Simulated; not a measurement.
# CH3Cl2FMoO2: one molecule under many settings, part 2 of 2

Gaussian basis; the settings change from run to run. Earlier steps stand in the parts before.

### 7 PBE0/ANO-RCC-VTZP

in.yaml reads:

```yaml
crystal:
  periodic: [false, false, false]
  atoms:
    - {symbol: C, position_ang: [0.232378, -1.711425, -0.012946]}
    - {symbol: O, position_ang: [-0.501792, -0.570500, -0.352288]}
    - {symbol: Mo, position_ang: [-0.324754, 1.242476, -0.152514]}
    - {symbol: O, position_ang: [-1.817560, 1.799791, -0.557801]}
    - {symbol: F, position_ang: [0.769430, 1.226707, -1.653698]}
    - {symbol: Cl, position_ang: [-0.323830, 0.813614, 2.109818]}
    - {symbol: Cl, position_ang: [0.795767, 3.164528, 0.378639]}
    - {symbol: H, position_ang: [1.227684, -1.674220, -0.466015]}
    - {symbol: H, position_ang: [0.331783, -1.751206, 1.078576]}
    - {symbol: H, position_ang: [-0.305806, -2.590766, -0.368871]}
basis:
  gaussian: {orbitals: ANO-RCC-VTZP}
hamiltonian: {xc: {name: PBE0}}
```

Command:

```
$ dft run in.yaml --threads 4 --pin off --events-out ev --progress --plain --max-ram 11315MiB
```

The log of the run:

```text
Functional definition: PBE0
  name "PBE0"
  cite "Adamo & Barone, J. Chem. Phys. 110, 6158 (1999) doi:10.1063/1.478522"
  cite "Perdew, Burke & Ernzerhof, Phys. Rev. Lett. 77, 3865 (1996) doi:10.1103/PhysRevLett.77.3865"
  parent pbe
  parameter a = 0.25
  parameter kappa = 0.804
  parameter beta = 0.06672455060314922
  exchange = (1 - a)*pbe_x(kappa = kappa, mu = beta*pi^2/3) + a*exact_x
  correlation = pbe_c(beta = beta)
2507 factors; their error is unknown
mean field evaluation 1: about -143157.7001 eV, gradient 9.5e1 eV
mean field evaluation 2: about -142916.0277 eV, gradient 3.8e2 eV
mean field evaluation 4: about -143170.7633 eV, gradient 3.6e1 eV
mean field evaluation 8: about -143172.7135 eV, gradient 5.0e-1 eV
mean field evaluation 16: about -143173.0682 eV, gradient 1.3e-3 eV
mean field -143173.06820745 eV, -5261.5132104326 hartree, gradient 5.1e-5 eV, S^2 0.000000; 0 other end points of the search recorded, 0 dependent functions left out
reference -143173.06826842 eV, -5261.5132126733 hartree; 55, 55 occupied and 243, 243 virtual orbitals, 2507 factors
Total energy: -143173.06826842 eV, -5261.5132126733 hartree
Relativity: scalar
```

Wall time 16 s (4 threads of Arm Neoverse V2, shared host); peak memory 1.5 GiB.

### 8 HSE06/def2-mTZVPP

Edit in.yaml of step 7 so:

```diff
@@ -14,3 +14,4 @@
 basis:
-  gaussian: {orbitals: ANO-RCC-VTZP}
-hamiltonian: {xc: {name: PBE0}}
+  gaussian: {orbitals: def2-mTZVPP}
+hamiltonian: {xc: {name: HSE06}}
+output: {forces: true}
```

Launched as before.

The log of the run (excerpt; [...] marks lines left out):

```text
Functional definition: HSE06
  name "HSE06"
  cite "Heyd, Scuseria & Ernzerhof, J. Chem. Phys. 118, 8207 (2003) doi:10.1063/1.1564060"
  cite "Krukau, Vydrov, Izmaylov & Scuseria, J. Chem. Phys. 125, 224106 (2006) doi:10.1063/1.2404663"
  cite "Heyd & Scuseria, J. Chem. Phys. 120, 7274 (2004) doi:10.1063/1.1668634"
  cite "Ernzerhof & Perdew, J. Chem. Phys. 109, 3313 (1998) doi:10.1063/1.476928"
  cite "Perdew, Burke & Ernzerhof, Phys. Rev. Lett. 77, 3865 (1996) doi:10.1103/PhysRevLett.77.3865"
  parent pbe
[...]
  # The whole range is PBE's own exchange, as in plane waves. The composition of these papers is wPBEh.
[...]
1822 factors; integrals over basis functions are off by at most 1.2e-3 eV
119 factors; integrals over basis functions are off by at most 5.6e-7 eV
[...]
Atom 0 at     0.232378    -1.711425    -0.012946 Å, force     0.047035    -0.009090     0.003299 eV/Å
Atom 1 at    -0.501792    -0.570500    -0.352288 Å, force    -0.163508    -0.604563    -0.106360 eV/Å
Atom 2 at    -0.324754     1.242476    -0.152514 Å, force     0.635091    -0.006022     0.462031 eV/Å
Atom 3 at    -1.817560     1.799791    -0.557801 Å, force    -1.048774     0.372487    -0.306190 eV/Å
Atom 4 at     0.769430     1.226707    -1.653698 Å, force     0.357419     0.011782    -0.528946 eV/Å
Atom 5 at    -0.323830     0.813614     2.109818 Å, force    -0.017151    -0.076719     0.393616 eV/Å
Atom 6 at     0.795767     3.164528     0.378639 Å, force     0.184505     0.339375     0.071572 eV/Å
Atom 7 at     1.227684    -1.674220    -0.466015 Å, force     0.031045    -0.001669    -0.013610 eV/Å
Atom 8 at     0.331783    -1.751206     1.078576 Å, force     0.000856     0.003062     0.039374 eV/Å
Atom 9 at    -0.305806    -2.590766    -0.368871 Å, force    -0.026518    -0.028642    -0.014786 eV/Å
Dipole moment:     0.108473    -0.779437     0.002541 e Å
```

Run time: 5.5 s. Hardware: 4 threads of Arm Neoverse V2, shared host; peak memory 0.67 GiB.

Largest force 1.154 eV/Å, dipole 3.78 D.

### 9 LC-wPBE/def2-mTZVPP

Edit in.yaml of step 8 so:

```diff
@@ -15,3 +15,3 @@
   gaussian: {orbitals: def2-mTZVPP}
-hamiltonian: {xc: {name: HSE06}}
+hamiltonian: {xc: {name: LC-wPBE}}
 output: {forces: true}
```

The command is unchanged.

The log of the run (excerpt; [...] marks lines left out):

```text
Functional definition: LC-wPBE
  name "LC-wPBE"
  cite "Vydrov & Scuseria, J. Chem. Phys. 125, 234109 (2006) doi:10.1063/1.2409292"
  cite "Heyd & Scuseria, J. Chem. Phys. 120, 7274 (2004) doi:10.1063/1.1668634"
  cite "Ernzerhof & Perdew, J. Chem. Phys. 109, 3313 (1998) doi:10.1063/1.476928"
  cite "Perdew, Burke & Ernzerhof, Phys. Rev. Lett. 77, 3865 (1996) doi:10.1103/PhysRevLett.77.3865"
  parent pbe
[...]
1631 factors; their error is unknown
612 factors; integrals over basis functions are off by at most 1.6e-5 eV
[...]
mean field -34794.75721475 eV, -1278.6837429084 hartree, gradient 4.8e-5 eV, S^2 0.000000; 0 other end points of the search recorded, 0 dependent functions left out
[...]
reference -34794.75721476 eV, -1278.6837429088 hartree; 41, 41 occupied and 152, 152 virtual orbitals, 1631 factors
Total energy: -34794.75721476 eV, -1278.6837429088 hartree
Atom 0 at     0.232378    -1.711425    -0.012946 Å, force     0.201617    -0.216266     0.131017 eV/Å
Atom 1 at    -0.501792    -0.570500    -0.352288 Å, force    -0.229230     0.066133    -0.053002 eV/Å
Atom 2 at    -0.324754     1.242476    -0.152514 Å, force    -0.240556    -0.118853     0.079943 eV/Å
Atom 3 at    -1.817560     1.799791    -0.557801 Å, force     0.011242    -0.017284    -0.023969 eV/Å
Atom 4 at     0.769430     1.226707    -1.653698 Å, force     0.219560     0.070787    -0.353196 eV/Å
Atom 5 at    -0.323830     0.813614     2.109818 Å, force    -0.013688    -0.015040     0.219089 eV/Å
Atom 6 at     0.795767     3.164528     0.378639 Å, force     0.109457     0.200621     0.065138 eV/Å
Atom 7 at     1.227684    -1.674220    -0.466015 Å, force    -0.045408     0.005007    -0.005614 eV/Å
Atom 8 at     0.331783    -1.751206     1.078576 Å, force    -0.019199     0.001769    -0.060907 eV/Å
Atom 9 at    -0.305806    -2.590766    -0.368871 Å, force     0.006206     0.023126     0.001499 eV/Å
Dipole moment:     0.076664    -0.794365    -0.046537 e Å
```

It took 4.2 s on 4 threads of Arm Neoverse V2, shared host; peak memory 0.46 GiB.

Largest force 0.422 eV/Å, dipole 3.84 D.

### 10 SVWN5/def2-mTZVP

Set apart from the defaults: charge +1, multiplicity 2, high accuracy.

Edit in.yaml of step 9 so:

```diff
@@ -14,4 +14,7 @@
 basis:
-  gaussian: {orbitals: def2-mTZVPP}
-hamiltonian: {xc: {name: LC-wPBE}}
+  gaussian: {orbitals: def2-mTZVP}
+total_charge: 1
+magnetization: {spin_polarized: true, initial_magnetization: 1}
+hamiltonian: {xc: {name: SVWN5}}
+accuracy: high
 output: {forces: true}
```

Same command.

The log of the run (excerpt; [...] marks lines left out):

```text
Functional definition: SVWN5
  name "SVWN5"
  cite "Dirac, Proc. Camb. Phil. Soc. 26, 376 (1930) doi:10.1017/S0305004100016108"
  cite "Slater, Phys. Rev. 81, 385 (1951) doi:10.1103/PhysRev.81.385"
  cite "Vosko, Wilk & Nusair, Can. J. Phys. 58, 1200 (1980) doi:10.1139/p80-159"
[...]
3426 factors; integrals over basis functions are off by at most 2.2e-8 eV
[...]
mean field -34657.68445799 eV, -1273.6464120088 hartree, gradient 9.2e-9 eV, S^2 0.752404; 10 other end points of the search recorded, 0 dependent functions left out
[...]
reference -34657.68446459 eV, -1273.6464122513 hartree; 41, 40 occupied and 131, 132 virtual orbitals, 3426 factors
Total energy: -34657.68446459 eV, -1273.6464122513 hartree
Atom 0 at     0.232378    -1.711425    -0.012946 Å, force    -0.506533     0.162077    -0.224275 eV/Å
Atom 1 at    -0.501792    -0.570500    -0.352288 Å, force     0.103831    -0.741336     0.366741 eV/Å
Atom 2 at    -0.324754     1.242476    -0.152514 Å, force     0.444542    -0.804859    -0.885328 eV/Å
Atom 3 at    -1.817560     1.799791    -0.557801 Å, force    -0.969025     0.409968    -0.236466 eV/Å
Atom 4 at     0.769430     1.226707    -1.653698 Å, force    -0.019019     0.294248     0.105199 eV/Å
Atom 5 at    -0.323830     0.813614     2.109818 Å, force     0.132613     0.473448     0.210365 eV/Å
Atom 6 at     0.795767     3.164528     0.378639 Å, force     0.417433     0.431527     0.609640 eV/Å
Atom 7 at     1.227684    -1.674220    -0.466015 Å, force     0.443465     0.074603    -0.181879 eV/Å
Atom 8 at     0.331783    -1.751206     1.078576 Å, force     0.131330    -0.021579     0.359530 eV/Å
Atom 9 at    -0.305806    -2.590766    -0.368871 Å, force    -0.178637    -0.278096    -0.123526 eV/Å
Dipole moment:     0.280745    -0.765703     0.398674 e Å
```

It took 18 s on 4 threads of Arm Neoverse V2, shared host; peak memory 0.92 GiB.

Largest force 1.276 eV/Å, ⟨S²⟩ 0.752.

### 11 The runs in one table

```tsv
level	charge	multiplicity	geometry	functions	energy (eV)	time
revPBE/ANO-RCC-VTZP	0	1	shaken	298	-143186.229	10 s
r2SCANh/ANO-RCC-VTZP	0	3	shaken	298	-143189.465	3.5 min
MP2/STO-3G	0	1	relaxed	68	-139614.427	3.5 s
r2SCAN/def2-mTZVP	0	1	scaled	172	-34799.824	14 s
BHLYP/def2-mTZVP	0	1	shaken	172	-34798.388	15 s
PBE0/ANO-RCC-VTZP	0	1	relaxed	298	-143173.068	16 s
HSE06/def2-mTZVPP	0	1	relaxed	193	-34788.965	5.5 s
LC-wPBE/def2-mTZVPP	0	1	relaxed	193	-34794.757	4.2 s
SVWN5/def2-mTZVP	1	2	relaxed	172	-34657.684	18 s
```

### 12 Summary of results

What follows sums up all 2 parts.

| quantity | value |
| --- | --- |
| runs | 9 |
| quickest | MP2/STO-3G, 3.5 s |
| slowest | r2SCANh/ANO-RCC-VTZP, 3.5 min |
| spread of total energies, same state and geometry | 108384.1 eV |
| dipole, same state and geometry | 3.78 to 6.11 D |

**Reading.** Run time spans a factor of 60, from MP2/STO-3G to r2SCANh/ANO-RCC-VTZP. The jobs differ in tasks and options as well as level. Total energies at one charge and spin differ by 108384 eV between levels, so only differences within one level mean anything. Some of these runs are scalar-relativistic and others not, which shifts the totals of all-electron atoms past neon by several eV an atom and more; core potentials, where a basis has them, take the core out of the total altogether. At the PBE0-D4/def2-TZVP geometry and in the same state, the sound runs without point charges leave forces up to 5.90 eV/Å (MP2/STO-3G), against 6.7 eV/Å where the atoms were moved. At that geometry and state the dipole changes by 62 % between the lowest and highest value.
